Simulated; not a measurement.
# B₂Cl₄H₂O₂: a spread of methods and bases, part 2 of 2

Gaussian basis; the settings change from run to run. Earlier steps stand in the parts before.

## 7. r2SCAN0/ANO-RCC-VTZP

Options: charge +1, multiplicity 2, D4 dispersion, the search for lower states set to full.

Input file in.yaml:

```yaml
crystal:
  periodic: [false, false, false]
  atoms:
    - {symbol: Cl, position_ang: [0.903573, -2.517621, -0.170162]}
    - {symbol: B, position_ang: [-0.081272, -1.090426, 0.217269]}
    - {symbol: Cl, position_ang: [-1.579575, -1.384815, 1.175385]}
    - {symbol: O, position_ang: [0.757131, 0.062398, 0.806115]}
    - {symbol: B, position_ang: [0.347628, 0.990476, -0.355631]}
    - {symbol: Cl, position_ang: [-0.831063, 2.246672, 0.175616]}
    - {symbol: Cl, position_ang: [1.744444, 1.561964, -1.293295]}
    - {symbol: O, position_ang: [-0.356491, -0.210595, -1.019194]}
    - {symbol: H, position_ang: [0.470866, 0.361527, 1.678341]}
    - {symbol: H, position_ang: [-1.292243, -0.070680, -1.211546]}
basis:
  gaussian: {orbitals: ANO-RCC-VTZP}
total_charge: 1
magnetization: {spin_polarized: true, initial_magnetization: 1}
hamiltonian: {xc: {name: r2SCAN0}, dispersion: d4}
scf: {lower_state_search: full}
output: {forces: true}
```

Launch:

```
$ dft run in.yaml --threads 4 --pin off --events-out ev --progress --plain --max-ram 11315MiB
```

The program printed, cut to the lines that bear on the results:

```text
Functional definition: r2SCAN0
  name "r2SCAN0"
  cite "Bursch, Neugebauer, Ehlert & Grimme, J. Chem. Phys. 156, 134105 (2022) doi:10.1063/5.0086040"
  cite "Furness, Kaplan, Ning, Perdew & Sun, J. Phys. Chem. Lett. 11, 8208 (2020) doi:10.1021/acs.jpclett.0c02405"
  cite "Furness, Kaplan, Ning, Perdew & Sun, J. Phys. Chem. Lett. 11, 9248 (2020) doi:10.1021/acs.jpclett.0c03077"
  parent r2scan
[...]
2542 factors; their error is unknown
[...]
mean field -55721.92888990 eV, -2047.7431170239 hartree, gradient 1.5e-5 eV, S^2 0.756163; 9 other end points of the search recorded, 0 dependent functions left out
[...]
reference -55721.92890959 eV, -2047.7431177476 hartree; 48, 47 occupied and 236, 237 virtual orbitals, 2542 factors
Total energy: -55722.04751298 eV, -2047.7474763416 hartree
Relativity: scalar
Atom 0 at     0.903573    -2.517621    -0.170162 Å, force    -0.289524    -0.130516     0.196221 eV/Å
Atom 1 at    -0.081272    -1.090426     0.217269 Å, force     0.048837     1.022391    -0.182934 eV/Å
Atom 2 at    -1.579575    -1.384815     1.175385 Å, force     0.368187    -0.299638    -0.179744 eV/Å
Atom 3 at     0.757131     0.062398     0.806115 Å, force    -0.384491     0.041269    -0.137604 eV/Å
Atom 4 at     0.347628     0.990476    -0.355631 Å, force    -0.350264    -0.914170     0.350367 eV/Å
Atom 5 at    -0.831063     2.246672     0.175616 Å, force     0.432397     0.012017    -0.265603 eV/Å
Atom 6 at     1.744444     1.561964    -1.293295 Å, force    -0.199522     0.306249     0.075921 eV/Å
Atom 7 at    -0.356491    -0.210595    -1.019194 Å, force    -0.064220     0.119920     0.387283 eV/Å
Atom 8 at     0.470866     0.361527     1.678341 Å, force     0.271454    -0.065943    -0.036424 eV/Å
Atom 9 at    -1.292243    -0.070680    -1.211546 Å, force     0.167145    -0.091579    -0.207483 eV/Å
Dipole moment:    -0.203499     0.073120     0.113222 e Å
```

It took 4.3 min on 4 threads of Arm Neoverse V2, shared host; peak memory 3.3 GiB.

Largest force 1.040 eV/Å, ⟨S²⟩ 0.756.

## 8. CAM-B3LYP/6-31G

Set apart from the defaults: atoms shaken by 0.15 Å, D3(BJ) dispersion.

Input file in.yaml:

```yaml
crystal:
  periodic: [false, false, false]
  atoms:
    - {symbol: Cl, position_ang: [1.054983, -2.659971, -0.191472]}
    - {symbol: B, position_ang: [0.038627, -0.878190, 0.170751]}
    - {symbol: Cl, position_ang: [-1.769539, -1.611676, 1.204368]}
    - {symbol: O, position_ang: [0.668888, 0.002910, 1.062228]}
    - {symbol: B, position_ang: [0.147133, 0.722086, -0.472877]}
    - {symbol: Cl, position_ang: [-0.828021, 2.484706, 0.164114]}
    - {symbol: Cl, position_ang: [1.427763, 1.458237, -1.234176]}
    - {symbol: O, position_ang: [-0.442122, -0.291898, -0.858906]}
    - {symbol: H, position_ang: [0.401036, 0.316301, 1.708388]}
    - {symbol: H, position_ang: [-1.368618, 0.090168, -1.283472]}
basis:
  gaussian: {orbitals: 6-31G}
hamiltonian: {xc: {name: CAM-B3LYP}, dispersion: d3bj}
```

Same command.

The program printed, cut to the lines that bear on the results:

```text
Functional definition: CAM-B3LYP
  name "CAM-B3LYP"
  cite "Yanai, Tew & Handy, Chem. Phys. Lett. 393, 51 (2004) doi:10.1016/j.cplett.2004.06.011"
  cite "Iikura, Tsuneda, Yanai & Hirao, J. Chem. Phys. 115, 3540 (2001) doi:10.1063/1.1383587"
  cite "Becke, Phys. Rev. A 38, 3098 (1988) doi:10.1103/PhysRevA.38.3098"
  cite "Lee, Yang & Parr, Phys. Rev. B 37, 785 (1988) doi:10.1103/PhysRevB.37.785"
  cite "Vosko, Wilk & Nusair, Can. J. Phys. 58, 1200 (1980) doi:10.1139/p80-159"
[...]
  # Exact exchange under (alpha + beta erf(omega r))/r, Becke's under what is left of 1/r.
[...]
1026 factors; integrals over basis functions are off by at most 4.7e-4 eV
392 factors; integrals over basis functions are off by at most 4.5e-6 eV
[...]
mean field -55561.68396830 eV, -2041.8542247730 hartree, gradient 7.9e-5 eV, S^2 0.000000; 0 other end points of the search recorded, 0 dependent functions left out
reference -55561.68409834 eV, -2041.8542295518 hartree; 48, 48 occupied and 44, 44 virtual orbitals, 1026 factors
Total energy: -55562.01886369 eV, -2041.8665319517 hartree
```

Wall time 1.9 s (4 threads of Arm Neoverse V2, shared host); peak memory 0.29 GiB.

## 9. SVWN5/cc-pVDZ

Set apart from the defaults: density fitting with def2-universal-jkfit, a point charge of 1.00 e beside it.

Input file in.yaml:

```yaml
crystal:
  periodic: [false, false, false]
  atoms:
    - {symbol: Cl, position_ang: [0.903573, -2.517621, -0.170162]}
    - {symbol: B, position_ang: [-0.081272, -1.090426, 0.217269]}
    - {symbol: Cl, position_ang: [-1.579575, -1.384815, 1.175385]}
    - {symbol: O, position_ang: [0.757131, 0.062398, 0.806115]}
    - {symbol: B, position_ang: [0.347628, 0.990476, -0.355631]}
    - {symbol: Cl, position_ang: [-0.831063, 2.246672, 0.175616]}
    - {symbol: Cl, position_ang: [1.744444, 1.561964, -1.293295]}
    - {symbol: O, position_ang: [-0.356491, -0.210595, -1.019194]}
    - {symbol: H, position_ang: [0.470866, 0.361527, 1.678341]}
    - {symbol: H, position_ang: [-1.292243, -0.070680, -1.211546]}
basis:
  gaussian: {orbitals: cc-pVDZ, fitting: {mean_field: def2-universal-jkfit}, point_charges: [{charge: 1.00, position_ang: [6.246, 0.798, -0.146]}]}
hamiltonian: {xc: {name: SVWN5}}
```

Same command.

The program printed:

```text
Functional definition: SVWN5
  name "SVWN5"
  cite "Dirac, Proc. Camb. Phil. Soc. 26, 376 (1930) doi:10.1017/S0305004100016108"
  cite "Slater, Phys. Rev. 81, 385 (1951) doi:10.1103/PhysRev.81.385"
  cite "Vosko, Wilk & Nusair, Can. J. Phys. 58, 1200 (1980) doi:10.1139/p80-159"
  exchange = slater_x
  correlation = vwn5_c
852 factors; integrals over basis functions are off by at most 1.7e-1 eV
mean field evaluation 1: about -55367.5435 eV, gradient 5.8e1 eV
mean field evaluation 2: about -55352.0466 eV, gradient 1.1e2 eV
mean field evaluation 4: about -55373.3775 eV, gradient 2.9e0 eV
mean field evaluation 8: about -55373.3974 eV, gradient 1.8e-1 eV
mean field -55373.39750351 eV, -2034.9348248173 hartree, gradient 5.5e-5 eV, S^2 0.000000; 0 other end points of the search recorded, 0 dependent functions left out
reference -55373.39753557 eV, -2034.9348259951 hartree; 48, 48 occupied and 90, 90 virtual orbitals, 852 factors
Total energy: -55373.39753557 eV, -2034.9348259951 hartree
```

Run time: 0.8 s. Hardware: 4 threads of Arm Neoverse V2, shared host.

## 10. B97/cc-pVTZ-DK

in.yaml, as its differences from that of step 9:

```diff
@@ -14,3 +14,4 @@
 basis:
-  gaussian: {orbitals: cc-pVDZ, fitting: {mean_field: def2-universal-jkfit}, point_charges: [{charge: 1.00, position_ang: [6.246, 0.798, -0.146]}]}
-hamiltonian: {xc: {name: SVWN5}}
+  gaussian: {orbitals: cc-pVTZ-DK}
+hamiltonian: {xc: {name: B97}}
+output: {forces: true}
```

Same command.

The program printed, cut to the lines that bear on the results:

```text
Functional definition: B97
  name "B97"
  cite "Becke, J. Chem. Phys. 107, 8554 (1997) doi:10.1063/1.475007"
[...]
      + integral(e_c_pw_opposite_spin*poly(b97_u_opposite, cos0, cos1, cos2))
2040 factors; their error is unknown
[...]
mean field -55730.73058334 eV, -2048.0665732919 hartree, gradient 1.2e-5 eV, S^2 0.000000; 0 other end points of the search recorded, 0 dependent functions left out
[...]
reference -55730.73060810 eV, -2048.0665742018 hartree; 48, 48 occupied and 236, 236 virtual orbitals, 2040 factors
Total energy: -55730.73060810 eV, -2048.0665742018 hartree
Relativity: scalar
Atom 0 at     0.903573    -2.517621    -0.170162 Å, force     0.215271    -0.327967    -0.082218 eV/Å
Atom 1 at    -0.081272    -1.090426     0.217269 Å, force    -0.000621     0.020165    -0.002878 eV/Å
Atom 2 at    -1.579575    -1.384815     1.175385 Å, force    -0.316092    -0.097200     0.207459 eV/Å
Atom 3 at     0.757131     0.062398     0.806115 Å, force     0.155128     0.034605     0.242190 eV/Å
Atom 4 at     0.347628     0.990476    -0.355631 Å, force    -0.008234    -0.017034     0.007521 eV/Å
Atom 5 at    -0.831063     2.246672     0.175616 Å, force    -0.235224     0.295291     0.099347 eV/Å
Atom 6 at     1.744444     1.561964    -1.293295 Å, force     0.311448     0.138743    -0.210769 eV/Å
Atom 7 at    -0.356491    -0.210595    -1.019194 Å, force    -0.144087    -0.038612    -0.248294 eV/Å
Atom 8 at     0.470866     0.361527     1.678341 Å, force     0.014198    -0.003230    -0.001229 eV/Å
Atom 9 at    -1.292243    -0.070680    -1.211546 Å, force     0.008213    -0.004763    -0.011130 eV/Å
Dipole moment:    -0.299108     0.107463     0.166418 e Å
```

Wall time 18 s (4 threads of Arm Neoverse V2, shared host); peak memory 1.5 GiB.

Largest force 0.401 eV/Å, dipole 1.72 D.

## 11. The runs in one table

```
               level  charge  multiplicity               geometry  functions  energy (eV)     time
       HSE06/cc-pVDZ       0             1                relaxed        138   -55555.061    1.7 s
  revPBE0/cc-pVTZ-DK       1             2                relaxed        284   -55718.855     52 s
  wB97X-V/def2-mTZVP       0             1   shaken, point charge        180   -55565.703     55 s
   PBEsol/def2-mTZVP       0             1                relaxed        180   -55458.997    2.7 s
   SVWN5/aug-cc-pVDZ      -1             2                relaxed        218   -55374.146     12 s
r2SCAN0/ANO-RCC-VTZP       1             2                relaxed        284   -55722.048  4.3 min
     CAM-B3LYP/6-31G       0             1                 shaken         92   -55562.019    1.9 s
       SVWN5/cc-pVDZ       0             1  relaxed, point charge        138   -55373.398    0.8 s
      B97/cc-pVTZ-DK       0             1                relaxed        284   -55730.731     18 s
```

## 12. Results

What follows sums up all 2 parts.

| quantity | value |
| --- | --- |
| runs | 9 |
| quickest | SVWN5/cc-pVDZ, 0.8 s |
| slowest | r2SCAN0/ANO-RCC-VTZP, 4.3 min |
| spread of total energies, same state and geometry | 271.7 eV |
| dipole, same state and geometry | 1.69 to 1.72 D |

In words: r2SCAN0/ANO-RCC-VTZP took 324 times as long as SVWN5/cc-pVDZ. The jobs differ in tasks and options as well as level. Total energies at one charge and spin differ by 272 eV between levels, so only differences within one level mean anything. Some of these runs are scalar-relativistic and others not, which shifts the totals of all-electron atoms past neon by several eV an atom and more; core potentials, where a basis has them, take the core out of the total altogether. At the PBE0-D4/def2-TZVP geometry and in the same state, the sound runs without point charges leave forces up to 0.79 eV/Å (PBEsol/def2-mTZVP).
